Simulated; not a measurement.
**BeGeH+ (singlet): correlated methods under varied settings**

Aim: run BeGeH+ (singlet) at one geometry under a spread of methods and options, and see what each costs and gives.

Program: an electronic-structure code, Gaussian basis. Level of theory: the settings change from run to run. These are calculated values, not measurements.

15 further runs of the same task are left out: 8 that didn't finish, 7 set aside as unsound or not needed.

### Step 1. What is computed

The geometry is a PBE0/def2-TZVP stationary point (not a proven minimum) of the parent state, kept for this charge and spin. No spin-orbit coupling is included. The filled d shell of Ge may be among the frozen orbitals whatever the setting's name suggests; the logs give the count.

3 atoms, charge 1, spin multiplicity 1.

Atoms are counted from 1 here; the program's logs count them from 0.

Bond lengths: Be2–H3 1.345 Å.

Geometry (Å):

```
Ge    0.00000    0.00000    1.95868
Be    0.00000    0.00000   -0.30670
H     0.00000    0.00000   -1.65198
```

### Step 2. BCCD/6-31G

in.yaml reads:

```yaml
crystal:
  periodic: [false, false, false]
  atoms:
    - {symbol: Ge, position_ang: [0.000000, 0.000000, 1.958676]}
    - {symbol: Be, position_ang: [0.000000, 0.000000, -0.306700]}
    - {symbol: H, position_ang: [0.000000, 0.000000, -1.651976]}
basis:
  gaussian: {orbitals: 6-31G}
total_charge: 1
magnetization: {spin_polarized: true, initial_magnetization: 0}
hamiltonian: {xc: {name: PBE0}}
correlation: {method: bccd, electrons: outside_noble_gas}
output: {forces: true}
```

Started as:

```bash
dft run in.yaml --threads 1 --pin off --events-out ev --progress --plain --max-ram 2393MiB
```

Log, shortened:

```text
Functional definition: PBE0
  name "PBE0"
  cite "Adamo & Barone, J. Chem. Phys. 110, 6158 (1999) doi:10.1063/1.478522"
  cite "Perdew, Burke & Ernzerhof, Phys. Rev. Lett. 77, 3865 (1996) doi:10.1103/PhysRevLett.77.3865"
  parent pbe
[...]
407 factors; integrals over basis functions are off by at most 2.3e-4 eV
[...]
mean field -56907.98541865 eV, -2091.3298905175 hartree, gradient 2.3e-6 eV, S^2 0.139004; 5 other end points of the search recorded, 0 dependent functions left out
15 core orbitals not correlated: weight in the atoms' cores, before any rotation towards them, 0.999 or more for the frozen orbitals, at most 0.000 for the correlated occupied ones
reference -56869.47875205 eV, -2089.9147966206 hartree; 3, 3 occupied and 22, 22 virtual orbitals, 407 factors
second order -1.29440878 eV of doubles, -0.08514230 eV of singles
cycle   1  -1.71872218 eV  change   -3.4e-1 eV  update   5.8e-2
[...]
cycle  24  -1.95400415 eV  change   -2.4e-8 eV  update   1.2e-7
[...]
Total energy: -56871.43275619 eV, -2089.9866049485 hartree
Atom 0 at     0.000000     0.000000     1.958676 Å, force    -0.000000    -0.000000     1.592523 eV/Å
Atom 1 at     0.000000     0.000000    -0.306700 Å, force     0.000000     0.000000    -1.714638 eV/Å
Atom 2 at     0.000000     0.000000    -1.651976 Å, force    -0.000000    -0.000000     0.122115 eV/Å
Dipole moment:     0.000000     0.000000    -0.105736 e Å
```

Run time: 14 s. Hardware: 1 thread of Intel Xeon at 2.50GHz, shared host.

From the report: ⟨S²⟩ of the determinant 0.139 (pure singlet: 0.00); correlation -1.9540 eV; largest double amplitude 0.08.

### Step 3. CCSD/aug-cc-pVDZ

in.yaml reads:

```yaml
crystal:
  periodic: [false, false, false]
  atoms:
    - {symbol: Ge, position_ang: [0.000000, 0.000000, 1.958676]}
    - {symbol: Be, position_ang: [0.000000, 0.000000, -0.306700]}
    - {symbol: H, position_ang: [0.000000, 0.000000, -1.651976]}
basis:
  gaussian: {orbitals: aug-cc-pVDZ}
total_charge: 1
magnetization: {spin_polarized: false}
hamiltonian: {xc: {name: PBE}}
correlation: {method: ccsd, electrons: valence, diis_vectors: 4}
output: {forces: true}
```

Same command.

Log, shortened:

```text
Functional definition: PBE
  name "PBE"
  cite "Perdew, Burke & Ernzerhof, Phys. Rev. Lett. 77, 3865 (1996) doi:10.1103/PhysRevLett.77.3865"
  parent pbe
[...]
703 factors; integrals over basis functions are off by at most 1.0e-3 eV
[...]
mean field -56915.00277481 eV, -2091.5877735997 hartree, gradient 2.3e-6 eV, S^2 0.000000; 6 other end points of the search recorded, 0 dependent functions left out; unrestricted orbitals would lower it
9 core orbitals not correlated: weight in the atoms' cores, before any rotation towards them, 1.000 or more for the frozen orbitals, at most 0.000 for the correlated occupied ones
reference -56877.55649637 eV, -2090.2116482490 hartree; 9, 9 occupied and 50, 50 virtual orbitals, 703 factors
second order -2.97081381 eV of doubles, -0.39775742 eV of singles
cycle   1  -3.75785695 eV  change   -4.0e-1 eV  update   7.1e-2
[...]
cycle  15  -4.04833067 eV  change   -1.6e-6 eV  update   1.1e-6
[...]
Total energy: -56881.60482704 eV, -2090.3604216571 hartree
Atom 0 at     0.000000     0.000000     1.958676 Å, force     0.000000     0.000000     1.337501 eV/Å
Atom 1 at     0.000000     0.000000    -0.306700 Å, force    -0.000000    -0.000000    -1.720303 eV/Å
Atom 2 at     0.000000     0.000000    -1.651976 Å, force    -0.000000    -0.000000     0.382803 eV/Å
Dipole moment:    -0.000000    -0.000000    -0.091959 e Å
```

Wall time 24 s (1 thread of Intel Xeon at 2.50GHz, shared host).

From the report: correlation -4.0483 eV; T1 0.016; largest double amplitude 0.09. The orbitals are Kohn-Sham ones, so correlation energy and T1 don't compare with those on Hartree-Fock orbitals.

### Step 4. CCSDT(Q) on UHF/6-31G*

in.yaml reads:

```yaml
crystal:
  periodic: [false, false, false]
  atoms:
    - {symbol: Ge, position_ang: [0.000000, 0.000000, 1.958676]}
    - {symbol: Be, position_ang: [0.000000, 0.000000, -0.306700]}
    - {symbol: H, position_ang: [0.000000, 0.000000, -1.651976]}
basis:
  gaussian: {orbitals: "6-31G*"}
total_charge: 1
magnetization: {spin_polarized: true, initial_magnetization: 0}
correlation: {method: ccsdt_q, electrons: outside_noble_gas}
scf: {lower_state_search: full}
```

The command is unchanged.

Log, shortened:

```text
Functional definition: HF
  name "HF"
  cite "Fock, Z. Phys. 61, 126 (1930) doi:10.1007/BF01340294"
  parent pbe
[...]
816 factors; integrals over basis functions are off by at most 2.4e-7 eV
[...]
mean field -56871.21754220 eV, -2089.9786959799 hartree, gradient 3.1e-6 eV, S^2 0.575370; 13 other end points of the search recorded, 0 dependent functions left out
determinant -56871.21754220 eV, -2089.9786959799 hartree, with singles and doubles -56873.76161980 eV, -2090.0721891075 hartree
determinant -56870.54780754 eV, -2089.9540836852 hartree, with singles and doubles -56872.92606465 eV, -2090.0414830222 hartree
determinant -56868.33802218 eV, -2089.8728755711 hartree, with singles and doubles -56870.99752929 eV, -2089.9706106546 hartree
determinant -56871.04528650 eV, -2089.9723657000 hartree, with singles and doubles -56873.84657444 eV, -2090.0753111330 hartree
15 core orbitals not correlated: weight in the atoms' cores, before any rotation towards them, 1.000 or more for the frozen orbitals, at most 0.000 for the correlated occupied ones
reference -56871.21754220 eV, -2089.9786959799 hartree; 3, 3 occupied and 34, 34 virtual orbitals, 816 factors
second order -1.75063567 eV of doubles, -0.00000000 eV of singles
cycle   1  -2.19602375 eV  change   -4.5e-1 eV  update   7.0e-2
[...]
cycle  28  -2.67325361 eV  change   -3.0e-7 eV  update   1.5e-7
perturbative correction -0.00325809 eV, -0.0001197326 hartree
Total energy: -56873.89405389 eV, -2090.0770559706 hartree
```

Wall time 44 s (1 thread of Intel Xeon at 2.50GHz, shared host).

From the report: ⟨S²⟩ of the determinant 0.575 (pure singlet: 0.00); correlation -2.6765 eV; T1 0.151; largest double amplitude 0.12. The determinant is far from a pure spin state, so its energy mixes those of several spin states (harmless only where they are near-degenerate, as at dissociation).

### Step 5. CASSCF(4,8)/def2-SVP

in.yaml reads:

```yaml
crystal:
  periodic: [false, false, false]
  atoms:
    - {symbol: Ge, position_ang: [0.000000, 0.000000, 1.958676]}
    - {symbol: Be, position_ang: [0.000000, 0.000000, -0.306700]}
    - {symbol: H, position_ang: [0.000000, 0.000000, -1.651976]}
basis:
  gaussian: {orbitals: def2-SVP}
total_charge: 1
correlation: {active_space: {window: {electrons: 4, orbitals: 8}}}
accuracy: high
output: {forces: true}
```

Launched as before.

Log, shortened:

```text
Functional definition: HF
  name "HF"
  cite "Fock, Z. Phys. 61, 126 (1930) doi:10.1007/BF01340294"
  parent pbe
[...]
817 factors; integrals over basis functions are off by at most 4.6e-9 eV
[...]
mean field -56871.20896337 eV, -2089.9783807138 hartree, gradient 3.2e-8 eV, S^2 0.000000; 1 other end points of the search recorded, 0 dependent functions left out
reference -56871.20896337 eV, -2089.9783807138 hartree; 18, 18 occupied and 28, 28 virtual orbitals, 817 factors
state -56872.89848285 eV, -2090.0404694097 hartree
[...]
Total energy: -56872.89848285 eV, -2090.0404694097 hartree
Atom 0 at     0.000000     0.000000     1.958676 Å, force     0.000000    -0.000000     1.489321 eV/Å
Atom 1 at     0.000000     0.000000    -0.306700 Å, force    -0.000000     0.000000    -1.996295 eV/Å
Atom 2 at     0.000000     0.000000    -1.651976 Å, force     0.000000    -0.000000     0.506974 eV/Å
Dipole moment:     0.000000     0.000000    -0.136531 e Å
```

Wall time 28 s (1 thread of Intel Xeon at 2.50GHz, shared host).

From the report: 784 determinants; active occupations 1.95, 1.91, 0.05, 0.05, 0.02, 0.01, 0.01, 0.00.

### Step 6. HF/6-31G

in.yaml reads:

```yaml
crystal:
  periodic: [false, false, false]
  atoms:
    - {symbol: Ge, position_ang: [0.000000, 0.000000, 1.958676]}
    - {symbol: Be, position_ang: [0.000000, 0.000000, -0.306700]}
    - {symbol: H, position_ang: [0.000000, 0.000000, -1.651976]}
basis:
  gaussian: {orbitals: 6-31G, fitting: {mean_field: def2-universal-jkfit}}
total_charge: 1
magnetization: {spin_polarized: false}
hamiltonian: {xc: hf}
scf: {lower_state_search: off}
output: {orbitals: {seedname: orbitals}}
```

Launched as before.

Log:

```text
Functional definition: HF
  name "HF"
  cite "Fock, Z. Phys. 61, 126 (1930) doi:10.1007/BF01340294"
  parent pbe
  exchange = exact_x
  correlation = 0
these checks for a lower state are left out or cut short: stability, starts, cluster_reference, orbital_swaps, neighbouring_geometries, increment
335 factors; integrals over basis functions are off by at most 9.4e-2 eV
mean field evaluation 1: about -56868.8420 eV, gradient 1.0e1 eV
mean field evaluation 2: about -56869.5536 eV, gradient 2.8e0 eV
mean field evaluation 4: about -56869.6148 eV, gradient 2.5e-1 eV
mean field -56869.61490699 eV, -2089.9198002225 hartree, gradient 3.9e-7 eV, S^2 0.000000; 0 other end points of the search recorded, 0 dependent functions left out
reference -56869.61490699 eV, -2089.9198002225 hartree; 18, 18 occupied and 22, 22 virtual orbitals, 335 factors
Total energy: -56869.61490699 eV, -2089.9198002225 hartree
Checks for a lower state left out: stability, starts, cluster_reference, orbital_swaps, neighbouring_geometries, increment
```

Wall time 0.44 s (1 thread of Intel Xeon at 2.50GHz, shared host).

### Step 7. CCSDT(Q)/6-31G

in.yaml, as its differences from that of step 6:

```diff
@@ -10,4 +10,4 @@
 magnetization: {spin_polarized: false}
-hamiltonian: {xc: hf}
+hamiltonian: {xc: {name: PBE0}}
+correlation: {method: ccsdt_q, electrons: outside_noble_gas}
 scf: {lower_state_search: off}
-output: {orbitals: {seedname: orbitals}}
```

Launched as before.

Log, shortened:

```text
Functional definition: PBE0
  name "PBE0"
  cite "Adamo & Barone, J. Chem. Phys. 110, 6158 (1999) doi:10.1063/1.478522"
  cite "Perdew, Burke & Ernzerhof, Phys. Rev. Lett. 77, 3865 (1996) doi:10.1103/PhysRevLett.77.3865"
  parent pbe
[...]
335 factors; integrals over basis functions are off by at most 9.4e-2 eV
[...]
mean field -56907.98050108 eV, -2091.3297098000 hartree, gradient 1.6e-6 eV, S^2 0.000000; 0 other end points of the search recorded, 0 dependent functions left out
15 core orbitals not correlated: weight in the atoms' cores, before any rotation towards them, 0.999 or more for the frozen orbitals, at most 0.000 for the correlated occupied ones
reference -56869.44105924 eV, -2089.9134114353 hartree; 3, 3 occupied and 22, 22 virtual orbitals, 335 factors
second order -1.33832558 eV of doubles, -0.08115819 eV of singles
cycle   1  -1.77749285 eV  change   -3.6e-1 eV  update   6.3e-2
[...]
cycle  16  -2.01781660 eV  change    3.6e-7 eV  update   3.0e-7
perturbative correction -0.00210928 eV, -0.0000775148 hartree
Total energy: -56871.46098512 eV, -2089.9876423425 hartree
Checks for a lower state left out: stability, starts, cluster_reference, orbital_swaps, neighbouring_geometries, increment
```

Wall time 2.4 s (1 thread of Intel Xeon at 2.50GHz, shared host).

From the report: correlation -2.0199 eV; T1 0.014; largest double amplitude 0.08. The orbitals are Kohn-Sham ones, so correlation energy and T1 don't compare with those on Hartree-Fock orbitals.

### Step 8. MP2 on UHF/cc-pVDZ

in.yaml reads:

```yaml
crystal:
  periodic: [false, false, false]
  atoms:
    - {symbol: Ge, position_ang: [0.000000, 0.000000, 1.958676]}
    - {symbol: Be, position_ang: [0.000000, 0.000000, -0.306700]}
    - {symbol: H, position_ang: [0.000000, 0.000000, -1.651976]}
basis:
  gaussian: {orbitals: cc-pVDZ}
total_charge: 1
magnetization: {spin_polarized: true, initial_magnetization: 0}
correlation: {method: mp2, electrons: all}
```

Launched as before.

Log:

```text
Functional definition: HF
  name "HF"
  cite "Fock, Z. Phys. 61, 126 (1930) doi:10.1007/BF01340294"
  parent pbe
  exchange = exact_x
  correlation = 0
503 factors; integrals over basis functions are off by at most 8.0e-4 eV
mean field evaluation 1: about -56877.0848 eV, gradient 7.4e0 eV
mean field evaluation 2: about -56877.1427 eV, gradient 7.5e0 eV
mean field evaluation 4: about -56877.9876 eV, gradient 4.4e-1 eV
mean field evaluation 8: about -56877.9903 eV, gradient 1.3e-4 eV
mean field evaluation 16: about -56878.0674 eV, gradient 4.9e-1 eV
mean field evaluation 32: about -56878.1620 eV, gradient 2.0e-1 eV
mean field evaluation 64: about -56877.5732 eV, gradient 7.6e-1 eV
mean field -56878.16595724 eV, -2090.2340455228 hartree, gradient 1.9e-6 eV, S^2 0.583783; 9 other end points of the search recorded, 0 dependent functions left out
reference -56878.16595724 eV, -2090.2340455228 hartree; 18, 18 occupied and 28, 28 virtual orbitals, 503 factors
second order -2.60052687 eV of doubles, -0.00000000 eV of singles
Total energy: -56880.76648410 eV, -2090.3296131226 hartree
```

Run time: 7.5 s. Hardware: 1 thread of Intel Xeon at 2.50GHz, shared host.

From the report: ⟨S²⟩ of the determinant 0.584 (pure singlet: 0.00). The determinant is far from a pure spin state, so its energy mixes those of several spin states (harmless only where they are near-degenerate, as at dissociation).

### Step 9. CCSD on RHF/cc-pVTZ

in.yaml, as its differences from that of step 8:

```diff
@@ -7,5 +7,5 @@
 basis:
-  gaussian: {orbitals: cc-pVDZ}
+  gaussian: {orbitals: cc-pVTZ}
 total_charge: 1
-magnetization: {spin_polarized: true, initial_magnetization: 0}
-correlation: {method: mp2, electrons: all}
+magnetization: {spin_polarized: false}
+correlation: {method: ccsd, electrons: outside_noble_gas}
```

Launched as before.

Log, shortened:

```text
Functional definition: HF
  name "HF"
  cite "Fock, Z. Phys. 61, 126 (1930) doi:10.1007/BF01340294"
  parent pbe
[...]
541 factors; integrals over basis functions are off by at most 9.9e-4 eV
[...]
mean field -56879.95265832 eV, -2090.2997055765 hartree, gradient 1.8e-6 eV, S^2 0.000000; 1 other end points of the search recorded, 0 dependent functions left out; unrestricted orbitals would lower it
15 core orbitals not correlated: weight in the atoms' cores, before any rotation towards them, 1.000 or more for the frozen orbitals, at most 0.000 for the correlated occupied ones
reference -56879.95265832 eV, -2090.2997055765 hartree; 3, 3 occupied and 69, 69 virtual orbitals, 541 factors
second order -2.64955230 eV of doubles, -0.00000000 eV of singles
cycle   1  -3.16023247 eV  change   -5.1e-1 eV  update   6.7e-2
[...]
cycle  11  -3.43714940 eV  change   -2.0e-6 eV  update   6.3e-6
Total energy: -56883.38980771 eV, -2090.4260184870 hartree
```

It took 6 s on 1 thread of Intel Xeon at 2.50GHz, shared host.

From the report: correlation -3.4371 eV; T1 0.010; largest double amplitude 0.09.

### Step 10. BCCD(T) on RHF/def2-SVPD

in.yaml, as its differences from that of step 9:

```diff
@@ -7,5 +7,6 @@
 basis:
-  gaussian: {orbitals: cc-pVTZ}
+  gaussian: {orbitals: def2-SVPD}
 total_charge: 1
 magnetization: {spin_polarized: false}
-correlation: {method: ccsd, electrons: outside_noble_gas}
+correlation: {method: bccd_t, electrons: outside_noble_gas}
+accuracy: high
```

The command is unchanged.

Log, shortened:

```text
Functional definition: HF
  name "HF"
  cite "Fock, Z. Phys. 61, 126 (1930) doi:10.1007/BF01340294"
  parent pbe
[...]
1010 factors; integrals over basis functions are off by at most 4.4e-9 eV
[...]
mean field -56871.24798033 eV, -2089.9798145608 hartree, gradient 3.4e-8 eV, S^2 0.000000; 1 other end points of the search recorded, 0 dependent functions left out; unrestricted orbitals would lower it
15 core orbitals not correlated: weight in the atoms' cores, before any rotation towards them, 1.000 or more for the frozen orbitals, at most 0.000 for the correlated occupied ones
reference -56871.24798033 eV, -2089.9798145608 hartree; 3, 3 occupied and 40, 40 virtual orbitals, 1010 factors
second order -2.05832102 eV of doubles, -0.00000000 eV of singles
cycle   1  -2.57648229 eV  change   -5.2e-1 eV  update   6.8e-2
[...]
cycle  25  -2.84461377 eV  change  -4.8e-10 eV  update  6.8e-10
perturbative correction -0.04387678 eV, -0.0016124419 hartree
Total energy: -56874.13647088 eV, -2090.0859646305 hartree
```

Wall time 7.5 s (1 thread of Intel Xeon at 2.50GHz, shared host).

From the report: correlation -2.8885 eV; largest double amplitude 0.08.

### Step 11. The runs in one table

Where basis and cores are those of an earlier FCI/6-31G run (-56871.5358 eV), and the state is the same kind, the miss against it is given.

| level | correlated | functions | energy (eV) | from FCI (meV) | time |
| --- | --- | --- | --- | --- | --- |
| BCCD/6-31G (on PBE0 orbitals) | outside noble gas | 40 | -56871.4328 | 103.1 | 14 s |
| CCSD/aug-cc-pVDZ (on PBE orbitals) | valence | 68 | -56881.6048 |  | 24 s |
| CCSDT(Q) on UHF/6-31G* | outside noble gas | 52 | -56873.8941 |  | 44 s |
| CASSCF(4,8)/def2-SVP |  | 46 | -56872.8985 |  | 28 s |
| HF/6-31G |  | 40 | -56869.6149 | 1920.9 | 0.44 s |
| CCSDT(Q)/6-31G (on PBE0 orbitals) | outside noble gas | 40 | -56871.4610 | 74.8 | 2.4 s |
| MP2 on UHF/cc-pVDZ | all | 46 | -56880.7665 |  | 7.5 s |
| CCSD on RHF/cc-pVTZ | outside noble gas | 87 | -56883.3898 |  | 6 s |
| BCCD(T) on RHF/def2-SVPD | outside noble gas | 58 | -56874.1365 |  | 7.5 s |

### Step 12. Outcome

| quantity | value |
| --- | --- |
| runs | 9 |
| quickest | HF/6-31G, 0.44 s |
| slowest | CCSDT(Q) on UHF/6-31G*, 44 s |

**Reading.** Total energies in different bases, with other cores or another treatment of relativity can't be set against each other. CCSDT(Q) on UHF/6-31G* took 99 times as long as HF/6-31G; the jobs differ in more than the method. Among the correlated runs with a miss given, it spans +75 to +103 meV. Hartree-Fock, CASSCF and CASCI lack dynamic correlation by design. Cores frozen from Kohn-Sham orbitals shift the total energy.
